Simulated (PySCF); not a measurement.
# Solver options tried on FrH, part 4 of 4

PySCF 2.14.0; each run moves one setting of the base script, with the edits that it forces. Earlier steps stand in the parts before.

## (7) Convergence threshold 1e-07 hartree

Variant 5 changes convergence threshold: default → 1e-07 hartree.

Input file input.py:

```python
from pyscf import gto, dft
from pyscf.geomopt.geometric_solver import optimize

mol = gto.M(
    atom='Fr 0 0 0; H 0 0 2.272',
    basis='crenbl',
    ecp={'Fr': 'crenbl'},
    charge=0,
    spin=0,
    verbose=4,
)
mf = dft.RKS(mol, xc='wb97x')
mf.conv_tol = 1e-07
mf.kernel()
g = mf.nuc_grad_method()
g.grid_response = True
mol_eq = optimize(g.as_scanner(), maxsteps=30)
print('optimised geometry (angstrom)')
print(mol_eq.tostring('raw'))
print('orbital energies (hartree):', mf.mo_energy[..., max(0, mol.nelec[1]-3):mol.nelec[0]+3].round(4))
```

Started as:

```sh
OMP_NUM_THREADS=1 python input.py
```

Standard output:

```text
[lines on the frontier levels of each cycle are left out]
[... 29 set-up lines left out, the same as in an earlier log ...]
SCF conv_tol = 1e-07
[... 17 set-up lines left out, the same as in an earlier log ...]
Set gradient conv threshold to 0.000316228
[... 2 set-up lines left out, the same as in an earlier log ...]
init E= -11.7014247842907
cycle= 1 E= -19.7223952262445  delta_E= -8.02  |g|= 0.456  |ddm|= 47.3
cycle= 2 E= -19.7611771228673  delta_E= -0.0388  |g|= 0.103  |ddm|= 5.66
cycle= 3 E= -19.7644109727871  delta_E= -0.00323  |g|= 0.0395  |ddm|= 1.17
cycle= 4 E= -19.7649508869688  delta_E= -0.00054  |g|= 0.00355  |ddm|= 0.194
cycle= 5 E= -19.7649774850906  delta_E= -2.66e-05  |g|= 0.00146  |ddm|= 0.0533
cycle= 6 E= -19.7649845624115  delta_E= -7.08e-06  |g|= 0.000385  |ddm|= 0.0235
cycle= 7 E= -19.7649849752553  delta_E= -4.13e-07  |g|= 5.35e-05  |ddm|= 0.0111
cycle= 8 E= -19.7649849810774  delta_E= -5.82e-09  |g|= 1.49e-05  |ddm|= 0.00227
Extra cycle  E= -19.7649849815071  delta_E= -4.3e-10  |g|= 7.49e-06  |ddm|= 0.000137
converged SCF energy = -19.7649849815071
Create scanner for <class 'pyscf.grad.rks.Gradients'>
Create scanner for <class 'pyscf.dft.rks.RKS'>
input.py

Current date and time:

#|     Arguments passed to driver run_optimizer():      |#
logIni                    <dir>
maxiter                   30
----------------------------------------------------------
Custom engine selected.
Bonds will be generated from interatomic distances less than 1.20 times sum of covalent radii
6 internal coordinates being used (instead of 6 Cartesians)
Internal coordinate system (atoms numbered from 1):
Distance 1-2
Translation-X 1-2
Translation-Y 1-2
Translation-Z 1-2
Rotation-A 1-2
Rotation-B 1-2
Rotation-C 1-2
> ===== Optimization Info: ====
> Job type: Energy minimization
> Maximum number of optimization cycles: 30
> Initial / maximum trust radius (Angstrom): 0.100 / 0.300
> Convergence Criteria:
> Will converge when all 5 criteria are reached:
>  |Delta-E| < 1.00e-06
>  RMS-Grad  < 3.00e-04
>  Max-Grad  < 4.50e-04
>  RMS-Disp  < 1.20e-03
>  Max-Disp  < 1.80e-03
> === End Optimization Info ===

Geometry optimization cycle 1
Cartesian coordinates (Angstrom)
 Atom        New coordinates             dX        dY        dZ
  Fr   0.000000   0.000000   0.000000    0.000000  0.000000  0.000000
   H   0.000000   0.000000   2.272000    0.000000  0.000000  0.000000

WARN: Mole.unit (angstrom) is changed to Bohr

New geometry
   1 Fr     0.000000000000   0.000000000000   0.000000000000 AA    0.000000000000   0.000000000000   0.000000000000 Bohr
   2 H      0.000000000000   0.000000000000   2.272000000000 AA    0.000000000000   0.000000000000   4.293457755012 Bohr

******** <class 'pyscf.scf.hf.RKS_Scanner'> ********
method = RKS_Scanner
initial guess = minao
damping factor = 0
level_shift factor = 0
DIIS = <class 'pyscf.scf.diis.CDIIS'>
diis_start_cycle = 1
diis_space = 8
diis_damp = 0
SCF conv_tol = 1e-07
SCF conv_tol_grad = None
SCF max_cycles = 50
direct_scf = True
direct_scf_tol = 1e-13
XC library pyscf.dft.libxc version 7.0.0
    S. Lehtola, C. Steigemann, M. J.T. Oliveira, and M. A.L. Marques.,  SoftwareX 7, 1–5 (2018)
XC functionals = wb97x
    J.-D. Chai and M. Head-Gordon.,  J. Chem. Phys. 128, 084106 (2008)
radial grids:
    Treutler-Ahlrichs [JCP 102, 346 (1995); DOI:10.1063/1.469408] (M4) radial grids

becke partition: Becke, JCP 88, 2547 (1988); DOI:10.1063/1.454033
pruning grids: <function nwchem_prune>
grids dens level: 3
symmetrized grids: False
atomic radii adjust function: <function treutler_atomic_radii_adjust>
small_rho_cutoff = 0
Set gradient conv threshold to 0.000316228
tot grids = 36048
init E= -19.7649849815071
cycle= 1 E= -19.7649849816242  delta_E= -1.17e-10  |g|= 3.93e-06  |ddm|= 6.56e-05
Extra cycle  E= -19.7649849816568  delta_E= -3.26e-11  |g|= 2.07e-06  |ddm|= 3.5e-05
converged SCF energy = -19.7649849816568

******** <class 'pyscf.grad.rhf.Gradients_Scanner'> for <class 'pyscf.scf.hf.RKS_Scanner'> ********
unit = Eh/Bohr
grid_response = True
--------------- RKS_Scanner gradients ---------------
         x                y                z
0 Fr    -0.0000000000    -0.0000000000     0.0297309757
1 H     0.0000000000     0.0000000000    -0.0297309757
----------------------------------------------
cycle 1: E = -19.7649849817  dE = -19.765  norm(grad) = 0.0420459
Step    0 : Gradient = 2.973e-02/2.973e-02 (rms/max) Energy = -19.7649849817
Hessian Eigenvalues: 3.61484e-02 5.00000e-02 5.00000e-02 ... 5.00000e-02 5.00000e-02 5.00000e-02

Geometry optimization cycle 2
Cartesian coordinates (Angstrom)
 Atom        New coordinates             dX        dY        dZ
  Fr   0.000000   0.000000  -0.100000    0.000000  0.000000 -0.100000
   H  -0.000000  -0.000000   2.372000   -0.000000 -0.000000  0.100000
New geometry
   1 Fr     0.000000000000   0.000000000000  -0.100000000003 AA    0.000000000000   0.000000000000  -0.188972612463 Bohr
   2 H     -0.000000000000  -0.000000000000   2.372000000003 AA   -0.000000000000  -0.000000000000   4.482430367474 Bohr

******** <class 'pyscf.scf.hf.RKS_Scanner'> ********
method = RKS_Scanner
initial guess = minao
damping factor = 0
level_shift factor = 0
DIIS = <class 'pyscf.scf.diis.CDIIS'>
diis_start_cycle = 1
diis_space = 8
diis_damp = 0
SCF conv_tol = 1e-07
SCF conv_tol_grad = None
SCF max_cycles = 50
direct_scf = True
direct_scf_tol = 1e-13
XC library pyscf.dft.libxc version 7.0.0
    S. Lehtola, C. Steigemann, M. J.T. Oliveira, and M. A.L. Marques.,  SoftwareX 7, 1–5 (2018)
XC functionals = wb97x
    J.-D. Chai and M. Head-Gordon.,  J. Chem. Phys. 128, 084106 (2008)
radial grids:
    Treutler-Ahlrichs [JCP 102, 346 (1995); DOI:10.1063/1.469408] (M4) radial grids

becke partition: Becke, JCP 88, 2547 (1988); DOI:10.1063/1.454033
pruning grids: <function nwchem_prune>
grids dens level: 3
symmetrized grids: False
atomic radii adjust function: <function treutler_atomic_radii_adjust>
small_rho_cutoff = 0
Set gradient conv threshold to 0.000316228
tot grids = 36048
init E= -19.7731201357894
cycle= 1 E= -19.7719006213191  delta_E= 0.00122  |g|= 0.011  |ddm|= 0.373
cycle= 2 E= -19.7719823790696  delta_E= -8.18e-05  |g|= 0.0034  |ddm|= 0.123
cycle= 3 E= -19.7719936180613  delta_E= -1.12e-05  |g|= 0.00135  |ddm|= 0.0386
cycle= 4 E= -19.771997350624  delta_E= -3.73e-06  |g|= 0.000455  |ddm|= 0.0126
cycle= 5 E= -19.7719976880768  delta_E= -3.37e-07  |g|= 0.000111  |ddm|= 0.0033
cycle= 6 E= -19.7719977163278  delta_E= -2.83e-08  |g|= 2.04e-05  |ddm|= 0.00147
Extra cycle  E= -19.771997717274  delta_E= -9.46e-10  |g|= 1.01e-05  |ddm|= 0.000184
converged SCF energy = -19.771997717274

******** <class 'pyscf.grad.rhf.Gradients_Scanner'> for <class 'pyscf.scf.hf.RKS_Scanner'> ********
unit = Eh/Bohr
grid_response = True
--------------- RKS_Scanner gradients ---------------
         x                y                z
0 Fr     0.0000000000     0.0000000000     0.0088936126
1 H    -0.0000000000    -0.0000000000    -0.0088936126
----------------------------------------------
cycle 2: E = -19.7719977173  dE = -0.00701274  norm(grad) = 0.0125775
Step    1 : Displace = 1.000e-01/1.000e-01 (rms/max) Trust = 1.000e-01 (=) Grad = 8.894e-03/8.894e-03 (rms/max) E (change) = -19.7719977173 (-7.013e-03) Quality = 0.810
Hessian Eigenvalues: 5.00000e-02 5.00000e-02 5.00000e-02 ... 5.00000e-02 5.00000e-02 5.51333e-02

Geometry optimization cycle 3
Cartesian coordinates (Angstrom)
 Atom        New coordinates             dX        dY        dZ
  Fr  -0.000000  -0.000000  -0.142681   -0.000000 -0.000000 -0.042681
   H   0.000000   0.000000   2.414681    0.000000  0.000000  0.042681
New geometry
   1 Fr    -0.000000000000  -0.000000000000  -0.142681084953 AA   -0.000000000000  -0.000000000000  -0.269628173716 Bohr
   2 H      0.000000000000   0.000000000000   2.414681084952 AA    0.000000000000   0.000000000000   4.563085928728 Bohr

******** <class 'pyscf.scf.hf.RKS_Scanner'> ********
method = RKS_Scanner
initial guess = minao
damping factor = 0
level_shift factor = 0
DIIS = <class 'pyscf.scf.diis.CDIIS'>
diis_start_cycle = 1
diis_space = 8
diis_damp = 0
SCF conv_tol = 1e-07
SCF conv_tol_grad = None
SCF max_cycles = 50
direct_scf = True
direct_scf_tol = 1e-13
XC library pyscf.dft.libxc version 7.0.0
    S. Lehtola, C. Steigemann, M. J.T. Oliveira, and M. A.L. Marques.,  SoftwareX 7, 1–5 (2018)
XC functionals = wb97x
    J.-D. Chai and M. Head-Gordon.,  J. Chem. Phys. 128, 084106 (2008)
radial grids:
    Treutler-Ahlrichs [JCP 102, 346 (1995); DOI:10.1063/1.469408] (M4) radial grids

becke partition: Becke, JCP 88, 2547 (1988); DOI:10.1063/1.454033
pruning grids: <function nwchem_prune>
grids dens level: 3
symmetrized grids: False
atomic radii adjust function: <function treutler_atomic_radii_adjust>
small_rho_cutoff = 0
Set gradient conv threshold to 0.000316228
tot grids = 36048
init E= -19.7717614280535
cycle= 1 E= -19.7729432850033  delta_E= -0.00118  |g|= 0.00441  |ddm|= 0.136
cycle= 2 E= -19.7729562914651  delta_E= -1.3e-05  |g|= 0.00175  |ddm|= 0.0382
cycle= 3 E= -19.7729582805484  delta_E= -1.99e-06  |g|= 0.00059  |ddm|= 0.0112
cycle= 4 E= -19.7729589526095  delta_E= -6.72e-07  |g|= 0.000187  |ddm|= 0.00655
cycle= 5 E= -19.7729590293936  delta_E= -7.68e-08  |g|= 3.56e-05  |ddm|= 0.00192
Extra cycle  E= -19.7729590318502  delta_E= -2.46e-09  |g|= 1.68e-05  |ddm|= 0.00029
converged SCF energy = -19.7729590318502

******** <class 'pyscf.grad.rhf.Gradients_Scanner'> for <class 'pyscf.scf.hf.RKS_Scanner'> ********
unit = Eh/Bohr
grid_response = True
--------------- RKS_Scanner gradients ---------------
         x                y                z
0 Fr     0.0000000000     0.0000000000     0.0031158208
1 H    -0.0000000000    -0.0000000000    -0.0031158208
----------------------------------------------
cycle 3: E = -19.7729590319  dE = -0.000961315  norm(grad) = 0.00440644
Step    2 : Displace = 4.268e-02/4.268e-02 (rms/max) Trust = 1.414e-01 (+) Grad = 3.116e-03/3.116e-03 (rms/max) E (change) = -19.7729590319 (-9.613e-04) Quality = 1.340
Hessian Eigenvalues: 3.58177e-02 5.00000e-02 5.00000e-02 ... 5.00000e-02 5.00000e-02 5.00000e-02

Geometry optimization cycle 4
Cartesian coordinates (Angstrom)
 Atom        New coordinates             dX        dY        dZ
  Fr  -0.000000  -0.000000  -0.165698   -0.000000 -0.000000 -0.023017
   H   0.000000   0.000000   2.437698    0.000000  0.000000  0.023017
New geometry
   1 Fr    -0.000000000000  -0.000000000000  -0.165697942714 AA   -0.000000000000  -0.000000000000  -0.313123731134 Bohr
   2 H      0.000000000000   0.000000000000   2.437697942714 AA    0.000000000000   0.000000000000   4.606581486145 Bohr

******** <class 'pyscf.scf.hf.RKS_Scanner'> ********
method = RKS_Scanner
initial guess = minao
damping factor = 0
level_shift factor = 0
DIIS = <class 'pyscf.scf.diis.CDIIS'>
diis_start_cycle = 1
diis_space = 8
diis_damp = 0
SCF conv_tol = 1e-07
SCF conv_tol_grad = None
SCF max_cycles = 50
direct_scf = True
direct_scf_tol = 1e-13
XC library pyscf.dft.libxc version 7.0.0
    S. Lehtola, C. Steigemann, M. J.T. Oliveira, and M. A.L. Marques.,  SoftwareX 7, 1–5 (2018)
XC functionals = wb97x
    J.-D. Chai and M. Head-Gordon.,  J. Chem. Phys. 128, 084106 (2008)
radial grids:
    Treutler-Ahlrichs [JCP 102, 346 (1995); DOI:10.1063/1.469408] (M4) radial grids

becke partition: Becke, JCP 88, 2547 (1988); DOI:10.1063/1.454033
pruning grids: <function nwchem_prune>
grids dens level: 3
symmetrized grids: False
atomic radii adjust function: <function treutler_atomic_radii_adjust>
small_rho_cutoff = 0
Set gradient conv threshold to 0.000316228
tot grids = 36048
init E= -19.7721857083334
cycle= 1 E= -19.773088428678  delta_E= -0.000903  |g|= 0.0024  |ddm|= 0.0702
cycle= 2 E= -19.7730922589982  delta_E= -3.83e-06  |g|= 0.00102  |ddm|= 0.0194
cycle= 3 E= -19.7730928569233  delta_E= -5.98e-07  |g|= 0.000316  |ddm|= 0.0056
cycle= 4 E= -19.7730930524592  delta_E= -1.96e-07  |g|= 9.49e-05  |ddm|= 0.00408
cycle= 5 E= -19.7730930732114  delta_E= -2.08e-08  |g|= 1.76e-05  |ddm|= 0.00113
Extra cycle  E= -19.7730930738186  delta_E= -6.07e-10  |g|= 8.24e-06  |ddm|= 0.000142
converged SCF energy = -19.7730930738186

******** <class 'pyscf.grad.rhf.Gradients_Scanner'> for <class 'pyscf.scf.hf.RKS_Scanner'> ********
unit = Eh/Bohr
grid_response = True
--------------- RKS_Scanner gradients ---------------
         x                y                z
0 Fr    -0.0000000000     0.0000000000     0.0002316915
1 H     0.0000000000    -0.0000000000    -0.0002316915
----------------------------------------------
cycle 4: E = -19.7730930738  dE = -0.000134042  norm(grad) = 0.000327661
Step    3 : Displace = 2.302e-02/2.302e-02 (rms/max) Trust = 2.000e-01 (+) Grad = 2.317e-04/2.317e-04 (rms/max) E (change) = -19.7730930738 (-1.340e-04) Quality = 0.989
Hessian Eigenvalues: 3.31543e-02 5.00000e-02 5.00000e-02 ... 5.00000e-02 5.00000e-02 5.00000e-02

Geometry optimization cycle 5
Cartesian coordinates (Angstrom)
 Atom        New coordinates             dX        dY        dZ
  Fr   0.000000  -0.000000  -0.167547    0.000000 -0.000000 -0.001849
   H  -0.000000   0.000000   2.439547   -0.000000  0.000000  0.001849
New geometry
   1 Fr     0.000000000000  -0.000000000000  -0.167546961683 AA    0.000000000000  -0.000000000000  -0.316617870584 Bohr
   2 H     -0.000000000000   0.000000000000   2.439546961683 AA   -0.000000000000   0.000000000000   4.610075625597 Bohr

******** <class 'pyscf.scf.hf.RKS_Scanner'> ********
method = RKS_Scanner
initial guess = minao
damping factor = 0
level_shift factor = 0
DIIS = <class 'pyscf.scf.diis.CDIIS'>
diis_start_cycle = 1
diis_space = 8
diis_damp = 0
SCF conv_tol = 1e-07
SCF conv_tol_grad = None
SCF max_cycles = 50
direct_scf = True
direct_scf_tol = 1e-13
XC library pyscf.dft.libxc version 7.0.0
    S. Lehtola, C. Steigemann, M. J.T. Oliveira, and M. A.L. Marques.,  SoftwareX 7, 1–5 (2018)
XC functionals = wb97x
    J.-D. Chai and M. Head-Gordon.,  J. Chem. Phys. 128, 084106 (2008)
radial grids:
    Treutler-Ahlrichs [JCP 102, 346 (1995); DOI:10.1063/1.469408] (M4) radial grids

becke partition: Becke, JCP 88, 2547 (1988); DOI:10.1063/1.454033
pruning grids: <function nwchem_prune>
grids dens level: 3
symmetrized grids: False
atomic radii adjust function: <function treutler_atomic_radii_adjust>
small_rho_cutoff = 0
Set gradient conv threshold to 0.000316228
tot grids = 36048
init E= -19.7730080037135
cycle= 1 E= -19.7730935105319  delta_E= -8.55e-05  |g|= 0.000195  |ddm|= 0.00554
cycle= 2 E= -19.7730935361976  delta_E= -2.57e-08  |g|= 8.53e-05  |ddm|= 0.00155
Extra cycle  E= -19.773093540586  delta_E= -4.39e-09  |g|= 3.62e-05  |ddm|= 0.000583
converged SCF energy = -19.773093540586

******** <class 'pyscf.grad.rhf.Gradients_Scanner'> for <class 'pyscf.scf.hf.RKS_Scanner'> ********
unit = Eh/Bohr
grid_response = True
--------------- RKS_Scanner gradients ---------------
         x                y                z
0 Fr     0.0000000000    -0.0000000000    -0.0000130439
1 H    -0.0000000000     0.0000000000     0.0000130439
----------------------------------------------
cycle 5: E = -19.7730935406  dE = -4.66767e-07  norm(grad) = 1.84469e-05
Step    4 : Displace = 1.849e-03/1.849e-03 (rms/max) Trust = 2.828e-01 (+) Grad = 1.304e-05/1.304e-05 (rms/max) E (change) = -19.7730935406 (-4.668e-07) Quality = 0.577
Hessian Eigenvalues: 3.50208e-02 5.00000e-02 5.00000e-02 ... 5.00000e-02 5.00000e-02 5.00000e-02

Geometry optimization cycle 6
Cartesian coordinates (Angstrom)
 Atom        New coordinates             dX        dY        dZ
  Fr  -0.000000  -0.000000  -0.167448   -0.000000  0.000000  0.000099
   H   0.000000   0.000000   2.439448    0.000000 -0.000000 -0.000099
New geometry
   1 Fr    -0.000000000000  -0.000000000000  -0.167448412520 AA   -0.000000000000  -0.000000000000  -0.316431639655 Bohr
   2 H      0.000000000000   0.000000000000   2.439448412520 AA    0.000000000000   0.000000000000   4.609889394668 Bohr

******** <class 'pyscf.scf.hf.RKS_Scanner'> ********
method = RKS_Scanner
initial guess = minao
damping factor = 0
level_shift factor = 0
DIIS = <class 'pyscf.scf.diis.CDIIS'>
diis_start_cycle = 1
diis_space = 8
diis_damp = 0
SCF conv_tol = 1e-07
SCF conv_tol_grad = None
SCF max_cycles = 50
direct_scf = True
direct_scf_tol = 1e-13
XC library pyscf.dft.libxc version 7.0.0
    S. Lehtola, C. Steigemann, M. J.T. Oliveira, and M. A.L. Marques.,  SoftwareX 7, 1–5 (2018)
XC functionals = wb97x
    J.-D. Chai and M. Head-Gordon.,  J. Chem. Phys. 128, 084106 (2008)
radial grids:
    Treutler-Ahlrichs [JCP 102, 346 (1995); DOI:10.1063/1.469408] (M4) radial grids

becke partition: Becke, JCP 88, 2547 (1988); DOI:10.1063/1.454033
pruning grids: <function nwchem_prune>
grids dens level: 3
symmetrized grids: False
atomic radii adjust function: <function treutler_atomic_radii_adjust>
small_rho_cutoff = 0
Set gradient conv threshold to 0.000316228
tot grids = 36048
init E= -19.7730981675981
cycle= 1 E= -19.7730935534728  delta_E= 4.61e-06  |g|= 2.31e-05  |ddm|= 0.00035
cycle= 2 E= -19.773093553671  delta_E= -1.98e-10  |g|= 1.03e-05  |ddm|= 0.000119
Extra cycle  E= -19.7730935537104  delta_E= -3.93e-11  |g|= 4.66e-06  |ddm|= 4.95e-05
converged SCF energy = -19.7730935537104

******** <class 'pyscf.grad.rhf.Gradients_Scanner'> for <class 'pyscf.scf.hf.RKS_Scanner'> ********
unit = Eh/Bohr
grid_response = True
--------------- RKS_Scanner gradients ---------------
         x                y                z
0 Fr     0.0000000000    -0.0000000000     0.0000008141
1 H    -0.0000000000     0.0000000000    -0.0000008141
----------------------------------------------
cycle 6: E = -19.7730935537  dE = -1.31244e-08  norm(grad) = 1.15129e-06
Step    5 : Displace = 9.855e-05/9.855e-05 (rms/max) Trust = 2.828e-01 (=) Grad = 8.141e-07/8.141e-07 (rms/max) E (change) = -19.7730935537 (-1.312e-08) Quality = 5.403
Hessian Eigenvalues: 3.50208e-02 5.00000e-02 5.00000e-02 ... 5.00000e-02 5.00000e-02 5.00000e-02
Converged! =D

    #| If this code has benefited your research, please support us by citing: |#
    #| Wang, L.-P.; Song, C.C. (2016) "Geometry optimization made simple with |#
    #| translation and rotation coordinates", J. Chem, Phys. 144, 214108.     |#
    #|                                     |#
optimised geometry (angstrom)
Fr         -0.00000000       -0.00000000       -0.16744841
H           0.00000000        0.00000000        2.43944841
orbital energies (hartree): [-0.5816 -0.5815 -0.2254  0.02    0.0458  0.0458]
```

Wall time 8.1 s (1 thread of Intel Xeon Platinum 8488C, shared host).


Along the way:

```csv
step,energy from step 1 (hartree)
1,0.000000
2,-0.007013
3,-0.007974
4,-0.008108
5,-0.008109
6,-0.008109
```

The bond:

```csv
bond,before (Å),after (Å),change (Å)
Fr1–H2,2.272,2.607,+0.335
```

## (8) Side by side

The summary covers parts 1 to 4.

```csv
run,E(SCF) (hartree),from base (eV),cycles,gap (eV),SCF dipole (D),after the SCF
base,-19.764985,0,9,6.68,n/a,"bond 2.607 Å, -0.221 eV"
point-group symmetry on,-19.764985,0.0000,9,6.68,n/a,"bond 2.607 Å, -0.221 eV"
smearing width 0.001 hartree,-19.764985,0.0000,9,n/a,7.27,n/a
convergence threshold 1e-11 hartree,-19.764985,0.0000,11,6.68,n/a,"bond 2.607 Å, -0.221 eV"
second-order solver on,-19.764985,0.0000,4 macro,6.68,n/a,"bond 2.607 Å, -0.221 eV"
convergence threshold 1e-07 hartree,-19.764985,0.0000,8,6.68,n/a,"bond 2.607 Å, -0.221 eV"
```

SCF columns refer to the geometry typed in the script.

Wall time on 1 thread of Intel Xeon Platinum 8488C, shared host, start-up included: base 8.6 s; point-group symmetry on 8.6 s; smearing width 0.001 hartree 1.7 s; convergence threshold 1e-11 hartree 9.6 s; second-order solver on 12 s; convergence threshold 1e-07 hartree 8.1 s.

Distance from each run's final energy (log10 hartree) by cycle:

```csv
run,cycle 1,cycle 2,cycle 3,cycle 5,cycle 8,cycle 12
base,-1.4,-2.4,-3.2,-5.1,-9.2,done
point-group symmetry on,-1.4,-2.4,-3.2,-5.1,-9.2,done
smearing width 0.001 hartree,-1.4,-2.4,-3.2,-5.1,-9.2,done
convergence threshold 1e-11 hartree,-1.4,-2.4,-3.2,-5.1,-9.2,done
second-order solver on,-3.3,-7.8,< -11,done,done,done
convergence threshold 1e-07 hartree,-1.4,-2.4,-3.2,-5.1,-9.4,done
```

**Reading.** No change of the SCF energy comes from point-group symmetry on or smearing width 0.001 hartree or convergence threshold 1e-11 hartree or second-order solver on or convergence threshold 1e-07 hartree. With point-group symmetry on, smearing width 0.001 hartree the path hardly changes: 9 cycles against 9.
